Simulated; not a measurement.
# SnHClOF₂: one molecule under many settings

How do the results and run time of SnHClOF₂ respond when the settings are drawn wide?

Program: an electronic-structure code, Gaussian basis. Level of theory: the settings change from run to run. These are calculated values, not measurements.

### Step 1. The geometry

The structure was relaxed beforehand with PBE0-D4 in a triple-zeta def2 set. Sn takes a core potential in def2 sets; no spin-orbit term is included.

6 atoms, charge 0, spin multiplicity 1.

Atoms are counted from 1 here; the program's logs count them from 0.

Bond lengths: O1–Sn2 1.923 Å, O1–H6 0.962 Å, Sn2–F3 1.884 Å, Sn2–F4 1.892 Å, Sn2–Cl5 2.279 Å. Angles: Sn2–O1–H6 113.6°, O1–Sn2–F3 106.5°, O1–Sn2–F4 110.4°, O1–Sn2–Cl5 114.9°, F3–Sn2–F4 106.2°, F3–Sn2–Cl5 110.3°, F4–Sn2–Cl5 108.2°.

### Step 2. CCSD/def2-TZVPP

Options: atoms shaken by 0.15 Å, a grid of angular degree 23, correlated electrons set to outside_noble_gas, high accuracy.

Input file in.yaml:

```yaml
crystal:
  periodic: [false, false, false]
  atoms:
    - {symbol: O, position_ang: [-0.570249, 0.267300, 1.489223]}
    - {symbol: Sn, position_ang: [0.205134, -0.122837, -0.410093]}
    - {symbol: F, position_ang: [2.135014, -0.789777, 0.069483]}
    - {symbol: F, position_ang: [-0.542916, -1.632288, -0.915821]}
    - {symbol: Cl, position_ang: [0.471397, 1.532033, -1.931259]}
    - {symbol: H, position_ang: [-1.460960, 0.612206, 1.396911]}
basis:
  gaussian: {orbitals: def2-TZVPP, final_grid: {core_spheres: 8, valence_spheres: 7, degree: 23}}
hamiltonian: {xc: {name: HF}}
correlation: {method: ccsd, electrons: outside_noble_gas}
accuracy: high
```

Run with:

```bash
dft run in.yaml --threads 4 --pin off --events-out ev --progress --plain --max-ram 10444MiB
```

What it wrote, shortened:

```text
Functional definition: HF
  name "HF"
  cite "Fock, Z. Phys. 61, 126 (1930) doi:10.1007/BF01340294"
  parent pbe
[...]
3376 factors; integrals over basis functions are off by at most 1.0e-7 eV
[...]
mean field -25779.93006418 eV, -947.3949555943 hartree, gradient 1.5e-8 eV, S^2 0.000000; 0 other end points of the search recorded, 0 dependent functions left out
17 core orbitals not correlated, not the lowest: weight in the atoms' cores, before any rotation towards them, 0.765 or more for the frozen orbitals, at most 0.186 for the correlated occupied ones
reference -25779.93006418 eV, -947.3949555943 hartree; 16, 16 occupied and 166, 166 virtual orbitals, 3376 factors
second order -28.52083492 eV of doubles, -0.00000000 eV of singles
cycle   1  -28.02082461 eV  change    5.0e-1 eV  update   1.3e-1
[...]
cycle  24  -28.78698633 eV  change  -7.2e-10 eV  update   1.7e-9
Total energy: -25808.71705051 eV, -948.4528578295 hartree
```

It took 89 s on 4 threads of Arm Neoverse V1, shared host; peak memory 5.4 GiB.

T1 0.014.

### Step 3. BHLYP/def2-SVP

Options: atoms shaken by 0.08 Å.

Input file in.yaml:

```yaml
crystal:
  periodic: [false, false, false]
  atoms:
    - {symbol: O, position_ang: [-0.543217, 0.199618, 1.516680]}
    - {symbol: Sn, position_ang: [0.157853, -0.368457, -0.156852]}
    - {symbol: F, position_ang: [1.896509, -0.940619, -0.093608]}
    - {symbol: F, position_ang: [-0.738440, -1.648119, -1.125924]}
    - {symbol: Cl, position_ang: [0.297166, 1.506406, -1.750015]}
    - {symbol: H, position_ang: [-1.381833, 0.695090, 1.368682]}
basis:
  gaussian: {orbitals: def2-SVP}
hamiltonian: {xc: {name: BHLYP}}
output: {forces: true}
```

Same command.

What it wrote, shortened:

```text
Functional definition: BHLYP
  name "BHLYP"
  cite "Becke, J. Chem. Phys. 98, 1372 (1993) doi:10.1063/1.464304"
  cite "Becke, Phys. Rev. A 38, 3098 (1988) doi:10.1103/PhysRevA.38.3098"
  cite "Lee, Yang & Parr, Phys. Rev. B 37, 785 (1988) doi:10.1103/PhysRevB.37.785"
[...]
933 factors; integrals over basis functions are off by at most 6.2e-4 eV
[...]
mean field -25838.32328315 eV, -949.5408668112 hartree, gradient 3.5e-5 eV, S^2 0.000000; 0 other end points of the search recorded, 0 dependent functions left out
[...]
reference -25838.32343918 eV, -949.5408725450 hartree; 33, 33 occupied and 58, 58 virtual orbitals, 933 factors
Total energy: -25838.32343918 eV, -949.5408725450 hartree
Atom 0 at    -0.543217     0.199618     1.516680 Å, force    -1.604998     0.725470     0.433053 eV/Å
Atom 1 at     0.157853    -0.368457    -0.156852 Å, force    -0.107280     3.632561    -1.776555 eV/Å
Atom 2 at     1.896509    -0.940619    -0.093608 Å, force     2.043271    -0.873000     0.421677 eV/Å
Atom 3 at    -0.738440    -1.648119    -1.125924 Å, force    -1.179416    -1.595250    -0.790569 eV/Å
Atom 4 at     0.297166     1.506406    -1.750015 Å, force    -0.236186    -1.294757     1.259953 eV/Å
Atom 5 at    -1.381833     0.695090     1.368682 Å, force     1.084610    -0.595022     0.452441 eV/Å
Dipole moment:    -0.482374     0.117952     0.413484 e Å
```

Run time: 1.4 s. Hardware: 4 threads of Arm Neoverse V1, shared host.

Largest force 4.045 eV/Å, dipole 3.10 D.

### Step 4. wB97X/def2-mTZVPP

Options: charge +1, multiplicity 2, restricted open-shell orbitals, atoms shaken by 0.15 Å.

Input file in.yaml:

```yaml
crystal:
  periodic: [false, false, false]
  atoms:
    - {symbol: O, position_ang: [-0.305552, 0.120370, 1.659172]}
    - {symbol: Sn, position_ang: [0.230709, -0.147824, -0.307709]}
    - {symbol: F, position_ang: [2.031928, -0.809717, 0.113307]}
    - {symbol: F, position_ang: [-0.937550, -1.468090, -1.113985]}
    - {symbol: Cl, position_ang: [0.322414, 1.478427, -1.334711]}
    - {symbol: H, position_ang: [-1.483553, 0.916377, 1.369643]}
basis:
  gaussian: {orbitals: def2-mTZVPP}
total_charge: 1
magnetization: {spin_polarized: false, initial_magnetization: 1}
hamiltonian: {xc: {name: wB97X}}
output: {forces: true}
```

Launched as before.

What it wrote, shortened:

```text
Functional definition: wB97X
  name "wB97X"
  cite "Chai & Head-Gordon, J. Chem. Phys. 128, 084106 (2008) doi:10.1063/1.2834918"
  cite "Becke, J. Chem. Phys. 107, 8554 (1997) doi:10.1063/1.475007"
[...]
  # The coefficients of nought are those of the uniform gas.
[...]
      + exact_x_lr(omega)
[...]
      + integral(e_c_pw_opposite_spin*poly(b97_u_opposite, 1, cos1, cos2, cos3, cos4))
1166 factors; their error is unknown
326 factors; integrals over basis functions are off by at most 7.8e-6 eV
[...]
mean field -25841.26174360 eV, -949.6488532411 hartree, gradient 5.5e-5 eV, S^2 0.750000; 4 other end points of the search recorded, 0 dependent functions left out
[...]
reference -25841.26171371 eV, -949.6488521426 hartree; 33, 32 occupied and 107, 108 virtual orbitals, 1166 factors
Total energy: -25841.26171371 eV, -949.6488521426 hartree
Atom 0 at    -0.305552     0.120370     1.659172 Å, force    -5.065416     3.173731     0.018920 eV/Å
Atom 1 at     0.230709    -0.147824    -0.307709 Å, force     2.067141   -12.902809     4.027515 eV/Å
Atom 2 at     2.031928    -0.809717     0.113307 Å, force    -1.865156     0.447588    -0.172835 eV/Å
Atom 3 at    -0.937550    -1.468090    -1.113985 Å, force     0.625025     0.855702     1.044441 eV/Å
Atom 4 at     0.322414     1.478427    -1.334711 Å, force     0.335727    11.123950    -6.611456 eV/Å
Atom 5 at    -1.483553     0.916377     1.369643 Å, force     3.902680    -2.698161     1.693415 eV/Å
Dipole moment:    -0.933529     0.925312     0.747901 e Å
```

Run time: 23 s. Hardware: 4 threads of Arm Neoverse V1, shared host; peak memory 0.9 GiB.

Largest force 13.674 eV/Å.

### Step 5. PBE/def2-TZVP

Set apart from the defaults: D3(BJ) dispersion, high accuracy.

Input file in.yaml:

```yaml
crystal:
  periodic: [false, false, false]
  atoms:
    - {symbol: O, position_ang: [-0.463970, 0.283943, 1.476328]}
    - {symbol: Sn, position_ang: [0.252438, -0.175662, -0.247544]}
    - {symbol: F, position_ang: [1.982484, -0.856486, 0.056670]}
    - {symbol: F, position_ang: [-0.743292, -1.587067, -1.019748]}
    - {symbol: Cl, position_ang: [0.329429, 1.540625, -1.744409]}
    - {symbol: H, position_ang: [-1.314990, 0.730647, 1.432505]}
basis:
  gaussian: {orbitals: def2-TZVP}
hamiltonian: {xc: {name: PBE}, dispersion: d3bj}
accuracy: high
```

The command is unchanged.

What it wrote:

```text
Functional definition: PBE
  name "PBE"
  cite "Perdew, Burke & Ernzerhof, Phys. Rev. Lett. 77, 3865 (1996) doi:10.1103/PhysRevLett.77.3865"
  parent pbe
  parameter kappa = 0.804
  parameter beta = 0.06672455060314922
  exchange = pbe_x(kappa = kappa, mu = beta*pi^2/3)
  correlation = pbe_c(beta = beta)
3220 factors; integrals over basis functions are off by at most 3.3e-8 eV
mean field evaluation 1: about -25834.7534 eV, gradient 8.5e1 eV
mean field evaluation 2: about -25751.1933 eV, gradient 2.1e2 eV
mean field evaluation 4: about -25844.9155 eV, gradient 2.7e1 eV
mean field evaluation 8: about -25846.0542 eV, gradient 2.2e-1 eV
mean field evaluation 16: about -25846.0501 eV, gradient 3.1e-4 eV
mean field -25846.05009271 eV, -949.8248218250 hartree, gradient 3.3e-8 eV, S^2 0.000000; 0 other end points of the search recorded, 0 dependent functions left out
reference -25846.05009782 eV, -949.8248220128 hartree; 33, 33 occupied and 153, 153 virtual orbitals, 3220 factors
Total energy: -25846.16707700 eV, -949.8291209184 hartree
```

It took 6.5 s on 4 threads of Arm Neoverse V1, shared host; peak memory 0.75 GiB.

### Step 6. B97/def2-mTZVP

Set apart from the defaults: charge -1, multiplicity 2, restricted open-shell orbitals, a point charge of 0.50 e beside it.

in.yaml: that of step 5 with these lines changed.

```diff
@@ -10,4 +10,6 @@
 basis:
-  gaussian: {orbitals: def2-TZVP}
-hamiltonian: {xc: {name: PBE}, dispersion: d3bj}
-accuracy: high
+  gaussian: {orbitals: def2-mTZVP, point_charges: [{charge: 0.50, position_ang: [5.468, 0.826, -0.384]}]}
+total_charge: -1
+magnetization: {spin_polarized: false, initial_magnetization: 1}
+hamiltonian: {xc: {name: B97}}
+output: {forces: true}
```

The command is unchanged.

What it wrote, shortened:

```text
Functional definition: B97
  name "B97"
  cite "Becke, J. Chem. Phys. 107, 8554 (1997) doi:10.1063/1.475007"
[...]
      + integral(e_c_pw_opposite_spin*poly(b97_u_opposite, cos0, cos1, cos2))
1154 factors; integrals over basis functions are off by at most 1.0e-3 eV
[...]
mean field -25856.23151408 eV, -950.1989821591 hartree, gradient 1.0e-5 eV, S^2 0.750000; 0 other end points of the search recorded, 0 dependent functions left out
[...]
reference -25856.23154922 eV, -950.1989834505 hartree; 34, 33 occupied and 89, 90 virtual orbitals, 1154 factors
Total energy: -25856.23154922 eV, -950.1989834505 hartree
Atom 0 at    -0.463970     0.283943     1.476328 Å, force    -0.733341     0.472779     2.911405 eV/Å
Atom 1 at     0.252438    -0.175662    -0.247544 Å, force    -0.690953     0.187495     0.312157 eV/Å
Atom 2 at     1.982484    -0.856486     0.056670 Å, force     3.580783    -1.352348     0.685446 eV/Å
Atom 3 at    -0.743292    -1.587067    -1.019748 Å, force    -1.679002    -2.490136    -1.259305 eV/Å
Atom 4 at     0.329429     1.540625    -1.744409 Å, force     0.204166     3.066790    -2.678854 eV/Å
Atom 5 at    -1.314990     0.730647     1.432505 Å, force    -0.409797     0.197222     0.019923 eV/Å
Dipole moment:    -0.394906     0.193819     0.066053 e Å
```

It took 8 s on 4 threads of Arm Neoverse V1, shared host; peak memory 0.61 GiB.

Largest force 4.077 eV/Å.

### Step 7. LC-wPBE/def2-TZVPP

Options: unrestricted orbitals, atoms shaken by 0.08 Å, a grid of angular degree 23, a point charge of -1.00 e beside it, high accuracy.

Input file in.yaml:

```yaml
crystal:
  periodic: [false, false, false]
  atoms:
    - {symbol: O, position_ang: [-0.510235, 0.313287, 1.425452]}
    - {symbol: Sn, position_ang: [0.282215, -0.163208, -0.178298]}
    - {symbol: F, position_ang: [1.949344, -0.851285, 0.034442]}
    - {symbol: F, position_ang: [-0.802535, -1.659337, -0.992518]}
    - {symbol: Cl, position_ang: [0.449588, 1.623630, -1.708010]}
    - {symbol: H, position_ang: [-1.269661, 0.609672, 1.411112]}
basis:
  gaussian: {orbitals: def2-TZVPP, final_grid: {core_spheres: 8, valence_spheres: 7, degree: 23}, point_charges: [{charge: -1.00, position_ang: [5.583, 0.997, 0.961]}]}
magnetization: {spin_polarized: true, initial_magnetization: 0}
hamiltonian: {xc: {name: LC-wPBE}}
accuracy: high
output: {forces: true}
```

Launched as before.

What it wrote, shortened:

```text
Functional definition: LC-wPBE
  name "LC-wPBE"
  cite "Vydrov & Scuseria, J. Chem. Phys. 125, 234109 (2006) doi:10.1063/1.2409292"
  cite "Heyd & Scuseria, J. Chem. Phys. 120, 7274 (2004) doi:10.1063/1.1668634"
  cite "Ernzerhof & Perdew, J. Chem. Phys. 109, 3313 (1998) doi:10.1063/1.476928"
  cite "Perdew, Burke & Ernzerhof, Phys. Rev. Lett. 77, 3865 (1996) doi:10.1103/PhysRevLett.77.3865"
  parent pbe
[...]
3369 factors; integrals over basis functions are off by at most 5.6e-8 eV
641 factors; integrals over basis functions are off by at most 2.3e-9 eV
[...]
mean field -25850.78207741 eV, -949.9987190554 hartree, gradient 8.8e-8 eV, S^2 0.000000; 0 other end points of the search recorded, 0 dependent functions left out
[...]
reference -25850.78207741 eV, -949.9987190555 hartree; 33, 33 occupied and 166, 166 virtual orbitals, 3369 factors
Total energy: -25850.78207741 eV, -949.9987190555 hartree
Atom 0 at    -0.510235     0.313287     1.425452 Å, force    11.184816    -4.335589     1.448394 eV/Å
Atom 1 at     0.282215    -0.163208    -0.178298 Å, force    -1.242627    -0.344995    -3.399226 eV/Å
Atom 2 at     1.949344    -0.851285     0.034442 Å, force     1.261330    -0.748595     0.246252 eV/Å
Atom 3 at    -0.802535    -1.659337    -0.992518 Å, force     1.139263     1.791266     0.901700 eV/Å
Atom 4 at     0.449588     1.623630    -1.708010 Å, force    -0.298786    -1.117386     0.873595 eV/Å
Atom 5 at    -1.269661     0.609672     1.411112 Å, force   -12.014035     4.722454    -0.080270 eV/Å
Dipole moment:    -0.050622     0.393608     0.308812 e Å
```

It took 9.5 s on 4 threads of Arm Neoverse V1, shared host; peak memory 1.1 GiB.

Largest force 12.909 eV/Å, dipole 2.42 D, ⟨S²⟩ 0.000.

### Step 8. RPA/def2-mTZVP

Options: multiplicity 3, coordinates scaled by 1.12, a grid of angular degree 47.

Input file in.yaml:

```yaml
crystal:
  periodic: [false, false, false]
  atoms:
    - {symbol: O, position_ang: [-0.519646, 0.318016, 1.653487]}
    - {symbol: Sn, position_ang: [0.282731, -0.196741, -0.277249]}
    - {symbol: F, position_ang: [2.220382, -0.959264, 0.063470]}
    - {symbol: F, position_ang: [-0.832487, -1.777515, -1.142117]}
    - {symbol: Cl, position_ang: [0.368961, 1.725500, -1.953738]}
    - {symbol: H, position_ang: [-1.472788, 0.818325, 1.604405]}
basis:
  gaussian: {orbitals: def2-mTZVP, final_grid: {core_spheres: 20, valence_spheres: 16, degree: 47}}
magnetization: {spin_polarized: true, initial_magnetization: 2}
hamiltonian: {xc: {name: HF}}
correlation: {method: rpa}
```

The command is unchanged.

What it wrote, shortened:

```text
Functional definition: HF
  name "HF"
  cite "Fock, Z. Phys. 61, 126 (1930) doi:10.1007/BF01340294"
  parent pbe
[...]
1154 factors; integrals over basis functions are off by at most 1.2e-3 eV
[...]
mean field -25775.66710337 eV, -947.2382946744 hartree, gradient 2.7e-6 eV, S^2 2.045720; 15 other end points of the search recorded, 0 dependent functions left out
12 core orbitals not correlated: weight in the atoms' cores, before any rotation towards them, 1.000 or more for the frozen orbitals, at most 0.000 for the correlated occupied ones
reference -25775.66710337 eV, -947.2382946744 hartree; 22, 20 occupied and 89, 91 virtual orbitals, 1154 factors
Total energy: -25800.68312372 eV, -948.1576164655 hartree
```

Wall time 14 s (4 threads of Arm Neoverse V1, shared host); peak memory 0.37 GiB.

⟨S²⟩ 2.046.

### Step 9. LC-wPBE/def2-TZVPD

Options: coordinates scaled by 1.12.

in.yaml: that of step 8 with these lines changed.

```diff
@@ -10,5 +10,4 @@
 basis:
-  gaussian: {orbitals: def2-mTZVP, final_grid: {core_spheres: 20, valence_spheres: 16, degree: 47}}
-magnetization: {spin_polarized: true, initial_magnetization: 2}
-hamiltonian: {xc: {name: HF}}
-correlation: {method: rpa}
+  gaussian: {orbitals: def2-TZVPD}
+hamiltonian: {xc: {name: LC-wPBE}}
+output: {forces: true}
```

Launched as before.

What it wrote, shortened:

```text
Functional definition: LC-wPBE
  name "LC-wPBE"
  cite "Vydrov & Scuseria, J. Chem. Phys. 125, 234109 (2006) doi:10.1063/1.2409292"
  cite "Heyd & Scuseria, J. Chem. Phys. 120, 7274 (2004) doi:10.1063/1.1668634"
  cite "Ernzerhof & Perdew, J. Chem. Phys. 109, 3313 (1998) doi:10.1063/1.476928"
  cite "Perdew, Burke & Ernzerhof, Phys. Rev. Lett. 77, 3865 (1996) doi:10.1103/PhysRevLett.77.3865"
  parent pbe
[...]
1313 factors; their error is unknown
450 factors; integrals over basis functions are off by at most 3.3e-5 eV
[...]
mean field -25849.53001872 eV, -949.9527067472 hartree, gradient 6.9e-5 eV, S^2 0.000000; 0 other end points of the search recorded, 0 dependent functions left out
[...]
reference -25849.53001873 eV, -949.9527067476 hartree; 33, 33 occupied and 198, 198 virtual orbitals, 1313 factors
Total energy: -25849.53001873 eV, -949.9527067476 hartree
Atom 0 at    -0.519646     0.318016     1.653487 Å, force    -2.014888     0.945870    -3.100951 eV/Å
Atom 1 at     0.282731    -0.196741    -0.277249 Å, force     0.063099    -0.904374     0.366657 eV/Å
Atom 2 at     2.220382    -0.959264     0.063470 Å, force    -3.515140     1.410735    -0.622950 eV/Å
Atom 3 at    -0.832487    -1.777515    -1.142117 Å, force     1.971133     2.819614     1.513063 eV/Å
Atom 4 at     0.368961     1.725500    -1.953738 Å, force    -0.099923    -2.358788     2.054884 eV/Å
Atom 5 at    -1.472788     0.818325     1.604405 Å, force     3.595718    -1.913058    -0.210704 eV/Å
Dipole moment:    -0.411282     0.488289     0.140206 e Å
```

It took 3.5 s on 4 threads of Arm Neoverse V1, shared host; peak memory 0.45 GiB.

Largest force 4.078 eV/Å, dipole 3.14 D.

### Step 10. The runs in one table

| level | charge | multiplicity | geometry | functions | energy (eV) | time |
| --- | --- | --- | --- | --- | --- | --- |
| CCSD/def2-TZVPP | 0 | 1 | shaken | 199 | -25808.717 | 89 s |
| BHLYP/def2-SVP | 0 | 1 | shaken | 91 | -25838.323 | 1.4 s |
| wB97X/def2-mTZVPP | 1 | 2 | shaken | 140 | -25841.262 | 23 s |
| PBE/def2-TZVP | 0 | 1 | relaxed | 186 | -25846.167 | 6.5 s |
| B97/def2-mTZVP | -1 | 2 | relaxed, point charge | 123 | -25856.232 | 8 s |
| LC-wPBE/def2-TZVPP | 0 | 1 | shaken, point charge | 199 | -25850.782 | 9.5 s |
| RPA/def2-mTZVP | 0 | 3 | scaled | 123 | -25800.683 | 14 s |
| LC-wPBE/def2-TZVPD | 0 | 1 | scaled | 231 | -25849.530 | 3.5 s |

### Step 11. What came out

| quantity | value |
| --- | --- |
| runs | 8 |
| quickest | BHLYP/def2-SVP, 1.4 s |
| slowest | CCSD/def2-TZVPP, 89 s |

What this shows: The runs differ in state or geometry as well as level, so their energies can't be set against each other. Run time spans a factor of 66, from BHLYP/def2-SVP to CCSD/def2-TZVPP. The jobs differ in tasks and options as well as level.
